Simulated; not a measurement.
# Hf3N4: a trial structure relaxed, part 2 of 3

Where does Hf3N4 go from the start given, structure reported for this formula (I-43d, No. 220)?

DFT PBE, scalar-relativistic, plane waves, PAW. Earlier steps stand in the parts before.

## (3) A loose first relaxation

The input, input.yaml:

```yaml
crystal:
  lattice:
    - [-3.3505, 3.3505, 3.3505]
    - [3.3505, -3.3505, 3.3505]
    - [3.3505, 3.3505, -3.3505]
  atoms:
    - { symbol: Hf, position: [0.25, 0.625, 0.375] }
    - { symbol: Hf, position: [0.375, 0.25, 0.625] }
    - { symbol: Hf, position: [0.75, 0.875, 0.125] }
    - { symbol: Hf, position: [0.125, 0.75, 0.875] }
    - { symbol: Hf, position: [0.625, 0.375, 0.25] }
    - { symbol: Hf, position: [0.875, 0.125, 0.75] }
    - { symbol: "N", position: [0.126, 0.126, 0.126] }
    - { symbol: "N", position: [0.874, 0.5, 0.0] }
    - { symbol: "N", position: [0.5, 0.0, 0.374] }
    - { symbol: "N", position: [0.0, 0.874, 0.5] }
    - { symbol: "N", position: [0.374, 0.5, 0.0] }
    - { symbol: "N", position: [0.626, 0.626, 0.626] }
    - { symbol: "N", position: [0.0, 0.374, 0.5] }
    - { symbol: "N", position: [0.5, 0.0, 0.874] }
basis:
  ecutwfc: 420
kpoints:
  mp_grid: { grid: [4, 4, 4] }
hamiltonian:
  xc: pbe
scf:
  occupations: { method: gaussian, width: 0.1 }
  lower_state_search: "off"
output:
  forces: true
  stress: true
  eigenvalues: true
relax:
  adjacent_minimum: "off"
  f_tol: 0.04
  max_steps: 70
  cell: { stress_tol: 0.4 }
```

Run with:

```bash
$ dft run input.yaml --threads 1 --pin off --max-ram 2560MiB --backend cpu --events-out ev --progress --plain --runs-dir out
```

The log of the run:

```text
Warning: RAYON_NUM_THREADS=1 ignored (pool sized by the plan → 1); use --threads N
Engine: dft, x86_64-unknown-linux-gnu
Pseudopotentials: kind: paw
Pseudopotential: Hf, paw, valence charge 26, recommended cutoff 420 eV (normal), Hf.paw
Pseudopotential: N, paw, valence charge 5, recommended cutoff 420 eV (normal), N.paw
Functional definition: PBE
  parameter kappa = 0.804
  parameter beta = 0.06672455060314922
  exchange = pbe_x(kappa = kappa, mu = beta*pi^2/3)
  correlation = pbe_c(beta = beta)
Crystal: 14 atoms, lattice volume = 150.449 Å³
Basis set: ecut = 420 eV, 2899 PW (Γ), exchange–correlation on 80×80×80 points (8 copies of the dense FFT grid, shifted against one another)
Bands: 118, of which v1, the nominal top of the filled ones, is band 98 counted from 1 (97 counted from 0)
Symmetry: 24 space group operations
Space group: I-43d (ITA 220), of the structure as read, at distance tolerance 5.3e-5 Å
k-points: 8 of 64 (time reversal used)
Non-local potential: Hf, projectors of the file, l = 0: 3, l = 1: 2, l = 2: 2, l = 3: 3
Non-local potential: N, projectors of the file, l = 0: 2, l = 1: 2, l = 2: 1
PAW form: soft (Blöchl's): semilocal exchange-correlation on the pseudo side does not see the compensation charge
PAW one-centre angular grid: Hf, 590 points (default); XC on 64 Gauss nodes
PAW one-centre angular grid: N, 110 points (default); XC on 64 Gauss nodes
Initial density: superposition of atomic densities (neutral atoms: chi_scale 0, normalization atom), corrected by the library's trained network
Initial wavefunctions: pseudopotential atomic-orbital guess
Functional: x = pbe(κ = 0.804, μ = 0.2195149727645171), c = pbe(β = 0.06672455060314922)
SCF iter   1: F=—  HF=-97421.260954 eV  |F-HF|=—  |Δ(HF+E_count)|=         —  Δρ=3.48e-3  dr2=5.68e-3  ethr=1.77e-3  ⟨swp⟩=5.0  Hψ=2863  notcnv=0  defer=2
preconditioner: auto → Resta (q_TF=auto, 2.851 Å⁻¹)  ε∞=6.3  [insulator: Δε(μ)=1.004 eV  Ē_g=17.780 eV  σ=0.100 eV  W_gap=1.00  n_scr=54 (ndim 8)  ℏωp=41.1 eV  f_vac=0.000  D(μ)=0.00/eV (n_scr^D=0)  ε∞_Penn≈6.3]
SCF iter   2: F=—  HF=-97421.262161 eV  |F-HF|=—  |Δ(HF+E_count)|=   1.21e-3  Δρ=1.96e-3  dr2=1.90e-3  ethr=2.90e-6  ⟨swp⟩=2.0  Hψ=1621  notcnv=0  defer=12
SCF iter   3: F=—  HF=-97421.263496 eV  |F-HF|=—  |Δ(HF+E_count)|=   1.33e-3  Δρ=3.20e-4  dr2=1.08e-4  ethr=9.67e-7  ⟨swp⟩=2.0  Hψ=1563  notcnv=0  defer=12
SCF iter   4: F=—  HF=-97421.263442 eV  |F-HF|=—  |Δ(HF+E_count)|=   5.43e-5  Δρ=1.60e-4  dr2=2.48e-5  ethr=5.50e-8  ⟨swp⟩=2.0  Hψ=1617  notcnv=0  defer=12
SCF iter   5: F=—  HF=-97421.263456 eV  |F-HF|=—  |Δ(HF+E_count)|=   1.42e-5  Δρ=8.57e-5  dr2=1.07e-5  ethr=1.27e-8  ⟨swp⟩=2.0  Hψ=1425  notcnv=0  defer=12
SCF iter   6: F=—  HF=-97421.263454 eV  |F-HF|=—  |Δ(HF+E_count)|=   2.53e-6  Δρ=2.21e-5  dr2=4.86e-7  ethr=5.47e-9  ⟨swp⟩=2.0  Hψ=1425  notcnv=0  defer=12
SCF iter   7: F=-97421.263454 eV  HF=-97421.263454 eV  |F-HF|=1.65e-8  |Δ(HF+E_count)|=   1.05e-8  Δρ=6.87e-6  dr2=4.97e-8  ethr=5.10e-11  ⟨swp⟩=9.2  Hψ=4233  notcnv=0
SCF 1 converged in 7 iterations: F = -97421.263454 eV  dr2 = 4.97e-8
relax step   1: F+E_penalty+E_count = -97421.26345384 eV  Δ(F+E_penalty+E_count) = +0.000e0 eV  max|allowed force component| = 1.831e-1 eV/Å  Δτ_max = 0.0000 Å  P = +6.532 GPa  Ω = 150.449 Å³  (7 SCF iters, dr2 threshold 1.00e-7 eV, accepted)
Crystal: 14 atoms, lattice volume = 155.365 Å³
Basis set: ecut = 420 eV, 3055 PW (Γ), exchange–correlation on 80×80×80 points (8 copies of the dense FFT grid, shifted against one another)
Initial density: handed on by an earlier stage of this run
Initial wavefunctions: those handed on with the density
iter 1 solved again at ethr=1.94e-5 eV; its pass at ethr=3.10e-3 eV (dr2=3.81e-2 eV) is discarded
SCF iter   1: F=—  HF=-97421.316348 eV  |F-HF|=—  |Δ(HF+E_count)|=         —  Δρ=5.12e-3  dr2=3.82e-2  ethr=1.94e-5  ⟨swp⟩=1.1  Hψ=3960  notcnv=0
preconditioner: auto → Resta (q_TF=auto, 2.836 Å⁻¹)  ε∞=6.2  [insulator: Δε(μ)=0.983 eV  Ē_g=17.680 eV  σ=0.100 eV  W_gap=1.00  n_scr=54 (ndim 8)  ℏωp=40.4 eV  f_vac=0.000  D(μ)=0.00/eV (n_scr^D=0)  ε∞_Penn≈6.2]
SCF iter   2: F=—  HF=-97421.307875 eV  |F-HF|=—  |Δ(HF+E_count)|=   8.47e-3  Δρ=1.47e-3  dr2=3.44e-3  ethr=1.94e-5  ⟨swp⟩=2.0  Hψ=1536  notcnv=0
SCF iter   3: F=—  HF=-97421.307482 eV  |F-HF|=—  |Δ(HF+E_count)|=   3.93e-4  Δρ=8.65e-4  dr2=1.20e-3  ethr=1.76e-6  ⟨swp⟩=2.8  Hψ=1749  notcnv=0
SCF iter   4: F=—  HF=-97421.307404 eV  |F-HF|=—  |Δ(HF+E_count)|=   7.80e-5  Δρ=2.66e-4  dr2=8.96e-5  ethr=6.13e-7  ⟨swp⟩=2.0  Hψ=1728  notcnv=0
SCF iter   5: F=—  HF=-97421.307259 eV  |F-HF|=—  |Δ(HF+E_count)|=   1.45e-4  Δρ=1.08e-4  dr2=1.11e-5  ethr=4.57e-8  ⟨swp⟩=2.0  Hψ=1724  notcnv=0
SCF iter   6: F=—  HF=-97421.307270 eV  |F-HF|=—  |Δ(HF+E_count)|=   1.07e-5  Δρ=2.92e-5  dr2=1.09e-6  ethr=7.14e-10  ⟨swp⟩=3.9  Hψ=4302  notcnv=0
SCF iter   7: F=-97421.307269 eV  HF=-97421.307269 eV  |F-HF|=3.97e-8  |Δ(HF+E_count)|=   3.34e-7  Δρ=5.86e-6  dr2=4.57e-8  ethr=5.57e-10  ⟨swp⟩=4.9  Hψ=3635  notcnv=0
SCF 2 converged in 7 iterations: F = -97421.307269 eV  dr2 = 4.57e-8
relax step   2: F+E_penalty+E_count = -97421.30726926 eV  Δ(F+E_penalty+E_count) = -4.382e-2 eV  max|allowed force component| = 3.289e-2 eV/Å  Δτ_max = 0.0055 Å  P = -2.819 GPa  Ω = 155.365 Å³  energy of the carried Pulay correction = -1.738e-2 eV  (7 SCF iters, dr2 threshold 1.40e-6 eV, accepted)
Crystal: 14 atoms, lattice volume = 153.667 Å³
Basis set: ecut = 420 eV, 3043 PW (Γ), exchange–correlation on 80×80×80 points (8 copies of the dense FFT grid, shifted against one another)
iter 1 solved again at ethr=1.94e-6 eV; its pass at ethr=3.10e-3 eV (dr2=3.80e-3 eV) is discarded
SCF iter   1: F=—  HF=-97421.334286 eV  |F-HF|=—  |Δ(HF+E_count)|=         —  Δρ=1.62e-3  dr2=3.42e-3  ethr=1.94e-6  ⟨swp⟩=2.0  Hψ=3910  notcnv=0
preconditioner: auto → Resta (q_TF=auto, 2.841 Å⁻¹)  ε∞=6.3  [insulator: Δε(μ)=1.034 eV  Ē_g=17.710 eV  σ=0.100 eV  W_gap=1.00  n_scr=54 (ndim 8)  ℏωp=40.6 eV  f_vac=0.000  D(μ)=0.00/eV (n_scr^D=0)  ε∞_Penn≈6.3]
SCF iter   2: F=—  HF=-97421.333613 eV  |F-HF|=—  |Δ(HF+E_count)|=   6.73e-4  Δρ=5.56e-4  dr2=3.19e-4  ethr=1.75e-6  ⟨swp⟩=2.0  Hψ=1536  notcnv=0
SCF iter   3: F=—  HF=-97421.333592 eV  |F-HF|=—  |Δ(HF+E_count)|=   2.09e-5  Δρ=3.26e-4  dr2=1.18e-4  ethr=1.63e-7  ⟨swp⟩=2.1  Hψ=1643  notcnv=0
SCF iter   4: F=—  HF=-97421.333602 eV  |F-HF|=—  |Δ(HF+E_count)|=   1.08e-5  Δρ=9.18e-5  dr2=1.03e-5  ethr=6.00e-8  ⟨swp⟩=2.0  Hψ=1728  notcnv=0
SCF iter   5: F=-97421.333586 eV  HF=-97421.333586 eV  |F-HF|=3.88e-7  |Δ(HF+E_count)|=   1.69e-5  Δρ=2.74e-5  dr2=6.58e-7  ethr=7.14e-10  ⟨swp⟩=4.4  Hψ=4482  notcnv=0
SCF 3 converged in 5 iterations: F = -97421.333586 eV  dr2 = 6.58e-7
relax step   3: F+E_penalty+E_count = -97421.33358590 eV  Δ(F+E_penalty+E_count) = -2.632e-2 eV  max|allowed force component| = 5.909e-2 eV/Å  Δτ_max = 0.0063 Å  P = -0.236 GPa  Ω = 153.667 Å³  energy of the carried Pulay correction = -1.144e-2 eV  (5 SCF iters, dr2 threshold 1.40e-6 eV, accepted)
[... 10 lines left out ...]
relax step   4: F+E_penalty+E_count = -97421.34147611 eV  Δ(F+E_penalty+E_count) = -7.890e-3 eV  max|allowed force component| = 4.030e-2 eV/Å  Δτ_max = 0.0093 Å  P = -0.236 GPa  Ω = 153.375 Å³  energy of the carried Pulay correction = -1.041e-2 eV  (6 SCF iters, dr2 threshold 2.18e-7 eV, accepted)
[... 11 lines left out ...]
relax step   5: F+E_penalty+E_count = -97421.35031557 eV  Δ(F+E_penalty+E_count) = -8.839e-3 eV  max|allowed force component| = 1.696e-4 eV/Å  Δτ_max = 0.0201 Å  P = -0.011 GPa  Ω = 152.657 Å³  energy of the carried Pulay correction = -7.875e-3 eV  (7 SCF iters, dr2 threshold 1.01e-7 eV, accepted)
Initial wavefunctions: pseudopotential atomic-orbital guess (no wavefunctions were taken with the density)
iter 1 solved again at ethr=5.87e-8 eV; its pass at ethr=3.10e-3 eV (dr2=1.15e-4 eV) is discarded
SCF iter   1: F=—  HF=-97421.356901 eV  |F-HF|=—  |Δ(HF+E_count)|=         —  Δρ=7.29e-5  dr2=1.32e-6  ethr=5.87e-8  ⟨swp⟩=3.4  Hψ=5362  notcnv=0
preconditioner: auto → Resta (q_TF=auto, 2.844 Å⁻¹)  ε∞=6.3  [insulator: Δε(μ)=1.037 eV  Ē_g=17.744 eV  σ=0.100 eV  W_gap=1.00  n_scr=54 (ndim 8)  ℏωp=40.8 eV  f_vac=0.000  D(μ)=0.00/eV (n_scr^D=0)  ε∞_Penn≈6.3]
SCF iter   2: F=—  HF=-97421.356918 eV  |F-HF|=—  |Δ(HF+E_count)|=   1.72e-5  Δρ=3.85e-5  dr2=5.42e-7  ethr=6.73e-10  ⟨swp⟩=2.2  Hψ=1735  notcnv=0
SCF iter   3: F=—  HF=-97421.356919 eV  |F-HF|=—  |Δ(HF+E_count)|=   5.55e-7  Δρ=1.99e-5  dr2=8.52e-8  ethr=2.76e-10  ⟨swp⟩=2.0  Hψ=1455  notcnv=0
SCF iter   4: F=-97421.356919 eV  HF=-97421.356919 eV  |F-HF|=4.95e-10  |Δ(HF+E_count)|=   2.36e-7  Δρ=1.23e-6  dr2=1.89e-9  ethr=4.57e-12  ⟨swp⟩=4.1  Hψ=4106  notcnv=0
SCF 6 converged in 4 iterations: F = -97421.356919 eV  dr2 = 1.89e-9
relax step   6: F+E_penalty+E_count = -97421.35691896 eV  Δ(F+E_penalty+E_count) = -6.603e-3 eV  max|allowed force component| = 5.101e-5 eV/Å  Δτ_max = 0.0000 Å  P = +0.059 GPa  Ω = 152.657 Å³  stress off target by 5.87e-2 GPa  SCF on the basis re-selected at this cell (its energy is not comparable with the rows above)  (4 SCF iters)
basis re-selected at this cell: Δ(F+E_penalty+E_count) = -6.603e-3 eV, ΔP = +0.069 GPa vs the last step (what re-selecting the basis moved, of the pressure what is left beyond the Pulay correction that the steps carried, after the strain that the cell walked since its last selection, with what the two solves' SCF thresholds leave and, on support functions, any second-order correction that the steps lacked; it is no measure of the basis error at this ecutwfc). This SCF's stress stands 5.87e-2 GPa from its target on what of the cell is left free (relax.cell.stress_tol is 4.00e-1 GPa) and its largest allowed force component is 5.10e-5 eV/Å (relax.f_tol is 4.00e-2 eV/Å): within both
SCF converged after 4 iterations
Free energy (F): -97421.356919 eV
Harris-Foulkes:  -97421.356919 eV  (|F-HF|=4.95e-10)
Internal energy: -97421.356919 eV  (E = F + TS)
E sigma→0 (E₀):  -97421.356919 eV
Fermi energy:    21.445695 eV
--- Per-component energies (eV) ---
  E_band       = 928.723394
  E_kinetic    = 3580.476982
  E_local      = -29354.554210  (includes V_loc(G=0)·N_el)
  E_nonlocal   = -7097.429029
  E_hartree    = 13811.361477
  E_xc         = -2286.800859
  E_vxc        = -2216.921905  (∫ρ·V_xc dr)
  E_paw        = -42579.730285  (= ΣΔE_a)
  E_vpaw       = 8394.426632  (= ΣTr[D̂ρ^β])
  E_aug_tail   = 0.000762  (compensation charges beyond the density's cutoff)
  E_ewald      = -33494.681758
  E_smearing   = -0.000000  (= −TS)
  E_closure    = -0.000000  (closes the sum)
  Σ components = -97421.356919   (vs F -97421.356919, Δ=0.00e0)
--- Forces (eV/Å), atoms counted from 1 ---
  atom   1  Hf    -0.00000000    -0.00000000     0.00000000
  atom   2  Hf     0.00000000     0.00000000    -0.00000000
  atom   3  Hf     0.00000000    -0.00000000     0.00000000
  atom   4  Hf    -0.00000000    -0.00000000    -0.00000000
  atom   5  Hf    -0.00000000     0.00000000     0.00000000
  atom   6  Hf    -0.00000000     0.00000000     0.00000000
  atom   7  N     -0.00005101    -0.00005101    -0.00005101
  atom   8  N     -0.00005101     0.00005101     0.00005101
  atom   9  N      0.00005101     0.00005101    -0.00005101
  atom  10  N      0.00005101    -0.00005101     0.00005101
  atom  11  N     -0.00005101     0.00005101     0.00005101
  atom  12  N     -0.00005101    -0.00005101    -0.00005101
  atom  13  N      0.00005101    -0.00005101     0.00005101
  atom  14  N      0.00005101     0.00005101    -0.00005101
  max |Σ_I F_I| component: 3.37e-17 eV/Å
--- Stress (GPa, compression-positive) ---
        0.058728      -0.000000       0.000000
        0.000000       0.058728       0.000000
        0.000000       0.000000       0.058728
  P = ⅓ Tr σ = 0.0587 GPa (0.587 kbar)
--- Band table (eV; the first three rows and the last of 8) ---
  k-point 0: bands = ["-40.7040", "-40.6524", "-40.6524", "-40.6524", "-40.6330", "-40.6330", "-9.7866", "-9.7866", "-9.7866", "-9.7000", "-9.7000", "-9.7000", "-9.6907", "-9.3330", "-9.3330", "-9.3330", "-9.3305", "-9.3305", "-9.1354", "-9.1354", "-9.1354", "-9.1089", "-9.1089", "-9.1089", "4.9827", "6.5375", "7.7677", "7.7677", "7.7677", "7.8005", "7.8005", "7.8005", "9.3947", "9.4040", "9.4040", "9.4040", "9.4089", "9.4089", "9.4107", "9.4107", "9.4107", "9.4113", "9.4113", "9.4113", "9.4207", "9.4244", "9.4244", "9.4244", "9.4247", "9.4247", "9.4247", "9.4336", "9.4336", "9.4467", "9.4467", "9.4484", "9.4484", "9.4484", "9.4663", "9.4663", "9.4663", "9.4666", "9.4666", "9.4666", "9.4707", "9.4786", "9.4786", "9.4786", "9.5538", "9.5538", "9.5538", "9.6262", "9.6262", "9.6262", "14.6692", "14.6692", "14.6692", "14.7284", "14.7284", "16.0579", "16.0579", "16.2233", "17.5642", "17.5642", "17.5642", "18.1677", "18.1677", "18.1677", "18.3630", "19.2578", "19.2578", "19.2578", "19.5873", "19.5873", "19.5873", "20.9252", "20.9252", "20.9252", "21.9624", "21.9624", "22.6619", "22.6619", "22.6619", "24.7021", "24.7021", "24.7021", "25.9756", "25.9756", "25.9756", "26.4552", "26.4552", "26.4552", "26.5057", "26.5709", "26.5709", "26.5709", "26.9293", "26.9293"]
  k-point 1: bands = ["-40.6955", "-40.6576", "-40.6532", "-40.6530", "-40.6348", "-40.6332", "-9.8136", "-9.8067", "-9.7449", "-9.7354", "-9.6407", "-9.6039", "-9.5614", "-9.4690", "-9.4017", "-9.3279", "-9.2692", "-9.2448", "-9.2063", "-9.1934", "-9.1762", "-9.1438", "-9.1119", "-9.1095", "5.3986", "6.6787", "7.4293", "7.5833", "7.6688", "7.6705", "7.7378", "7.7517", "9.3970", "9.3995", "9.3995", "9.4011", "9.4020", "9.4044", "9.4069", "9.4088", "9.4109", "9.4138", "9.4149", "9.4165", "9.4174", "9.4214", "9.4233", "9.4238", "9.4298", "9.4330", "9.4354", "9.4370", "9.4410", "9.4422", "9.4484", "9.4485", "9.4502", "9.4525", "9.4629", "9.4631", "9.4642", "9.4649", "9.4690", "9.4695", "9.4698", "9.4730", "9.4757", "9.4815", "9.5105", "9.5381", "9.5556", "9.5851", "9.5978", "9.5993", "14.3835", "14.7250", "15.2600", "15.4485", "15.5920", "16.2305", "16.3191", "16.3836", "17.2658", "17.2719", "17.5333", "18.0817", "18.1147", "18.1421", "18.1988", "18.8501", "18.9323", "19.0122", "19.0257", "19.0590", "19.6387", "19.8834", "20.3469", "20.6799", "22.6605", "22.7799", "23.1374", "23.3059", "23.4531", "24.2367", "24.5522", "24.7118", "25.7051", "25.8551", "25.9407", "26.1063", "26.4221", "26.7184", "26.7513", "26.8389", "26.8754", "27.0838", "27.1157", "27.3734"]
  k-point 2: bands = ["-40.6754", "-40.6754", "-40.6538", "-40.6538", "-40.6345", "-40.6345", "-9.8096", "-9.8096", "-9.7039", "-9.7039", "-9.5595", "-9.5595", "-9.4688", "-9.4688", "-9.4387", "-9.4387", "-9.2830", "-9.2830", "-9.2437", "-9.2437", "-9.1624", "-9.1624", "-9.1189", "-9.1189", "6.3856", "6.3856", "7.1478", "7.1478", "7.5682", "7.5682", "7.6963", "7.6963", "9.3961", "9.3961", "9.3988", "9.3988", "9.4035", "9.4035", "9.4069", "9.4069", "9.4108", "9.4108", "9.4183", "9.4183", "9.4215", "9.4215", "9.4257", "9.4257", "9.4298", "9.4298", "9.4363", "9.4363", "9.4416", "9.4416", "9.4488", "9.4488", "9.4550", "9.4550", "9.4612", "9.4612", "9.4646", "9.4646", "9.4674", "9.4674", "9.4691", "9.4691", "9.4719", "9.4719", "9.5055", "9.5055", "9.5580", "9.5580", "9.5776", "9.5776", "14.9522", "14.9522", "15.6614", "15.6614", "16.4695", "16.4695", "16.7370", "16.7370", "16.9688", "16.9688", "17.2368", "17.2368", "18.0377", "18.0377", "18.4101", "18.4101", "18.5928", "18.5928", "18.9224", "18.9224", "19.3082", "19.3082", "20.1035", "20.1035", "23.4164", "23.4164", "23.5443", "23.5443", "24.4100", "24.4100", "25.0475", "25.0475", "25.4387", "25.4387", "25.8825", "25.8825", "26.1276", "26.1276", "26.4968", "26.4968", "26.8810", "26.8810", "27.3300", "27.3300"]
  k-point 7: bands = ["-40.6546", "-40.6546", "-40.6546", "-40.6546", "-40.6546", "-40.6546", "-9.6464", "-9.6464", "-9.6464", "-9.6464", "-9.6464", "-9.6464", "-9.5569", "-9.5569", "-9.2621", "-9.2621", "-9.2621", "-9.2621", "-9.2621", "-9.2621", "-9.2601", "-9.2601", "-9.2601", "-9.2601", "6.9447", "6.9447", "6.9447", "6.9447", "6.9447", "6.9447", "8.0548", "8.0548", "9.4039", "9.4039", "9.4039", "9.4039", "9.4039", "9.4039", "9.4134", "9.4134", "9.4134", "9.4134", "9.4163", "9.4163", "9.4163", "9.4163", "9.4163", "9.4163", "9.4412", "9.4412", "9.4412", "9.4412", "9.4412", "9.4412", "9.4475", "9.4475", "9.4475", "9.4475", "9.4475", "9.4475", "9.4544", "9.4544", "9.4680", "9.4680", "9.4680", "9.4680", "9.4865", "9.4865", "9.4865", "9.4865", "9.4865", "9.4865", "9.7660", "9.7660", "15.5953", "15.5953", "15.5953", "15.5953", "15.5953", "15.5953", "16.4519", "16.4519", "16.4519", "16.4519", "16.4519", "16.4519", "18.3949", "18.3949", "18.3949", "18.3949", "18.3949", "18.3949", "19.0623", "19.0623", "20.3852", "20.3852", "20.3852", "20.3852", "24.5604", "24.5604", "24.5604", "24.5604", "24.5604", "24.5604", "25.1251", "25.1251", "25.6912", "25.6912", "25.6912", "25.6912", "26.0010", "26.0010", "26.0010", "26.0010", "26.0010", "26.0010", "27.3060", "27.3060"]
--- Relaxed structure (5 steps of the walk, 5 accepted, 1 SCFs on fresh bases) ---
  F+E_penalty+E_count = -97421.35691896 eV   max|allowed force component| = 5.101e-5 eV/Å   (the final SCF, on the basis selected at the relaxed cell)
  cell:  # Å, volume = 152.6566 Å³
    - [-3.366809130216572, 3.366809130216572, 3.366809130216572]
    - [3.366809130216572, -3.366809130216572, 3.366809130216572]
    - [3.366809130216572, 3.366809130216572, -3.366809130216572]
  atoms:
    - { symbol: Hf, position: [0.25, 0.6249999999999998, 0.3749999999999999] }
    - { symbol: Hf, position: [0.37499999999999994, 0.24999999999999994, 0.6249999999999999] }
    - { symbol: Hf, position: [0.75, 0.875, 0.12499999999999999] }
    - { symbol: Hf, position: [0.125, 0.7499999999999999, 0.8749999999999999] }
    - { symbol: Hf, position: [0.6249999999999998, 0.37499999999999983, 0.24999999999999997] }
    - { symbol: Hf, position: [0.8749999999999999, 0.125, 0.7499999999999999] }
    - { symbol: N, position: [0.1330904910345313, 0.1330904910345313, 0.1330904910345313] }
    - { symbol: N, position: [0.8669095089654688, 0.5, 0.0] }
    - { symbol: N, position: [0.49999999999999994, 0.0, 0.36690950896546864] }
    - { symbol: N, position: [0.0, 0.8669095089654688, 0.5] }
    - { symbol: N, position: [0.36690950896546864, 0.49999999999999994, 0.0] }
    - { symbol: N, position: [0.6330904910345313, 0.6330904910345313, 0.6330904910345313] }
    - { symbol: N, position: [0.0, 0.36690950896546864, 0.49999999999999994] }
    - { symbol: N, position: [0.5, 0.0, 0.8669095089654688] }
```

Wall time 1.8 min (1 thread of Intel Xeon Platinum 8259CL at 2.50GHz (Skylake/Cascade Lake), shared host); peak memory 0.55 GiB.

Step by step:

```csv
step,E - E(step 1) (eV/cell),largest force component (eV/Å),pressure (GPa),volume (Å³)
1,0.0000,0.1831,6.53,150.45
2,-0.0438,0.0329,-2.82,155.36
3,-0.0701,0.0591,-0.24,153.67
4,-0.0780,0.0403,-0.24,153.37
5,-0.0869,0.0002,-0.01,152.66
6,-0.0935,0.0001,0.06,152.66
```

Step 1 is the start. Step 6 repeats the geometry before it on a plane-wave basis chosen anew for that cell, so its energy need not be comparable with the rows above.

Lengths and angles in the start's conventional setting:

|  | before | after | change |
| --- | --- | --- | --- |
| a (Å) | 6.701 | 6.734 | +0.5 % |
| b (Å) | 6.701 | 6.734 | +0.5 % |
| c (Å) | 6.701 | 6.734 | +0.5 % |
| volume (Å³/atom) | 10.75 | 10.90 | +1.5 % |
| shortest distance (Å) | 2.179 | 2.213 | +1.6 % |
| space group (0.01 Å) | I-43d | I-43d | same |

The run keeps the 24 symmetry operations of the start, so it could not have lowered the symmetry.

(Continued in part 3 of 3.)
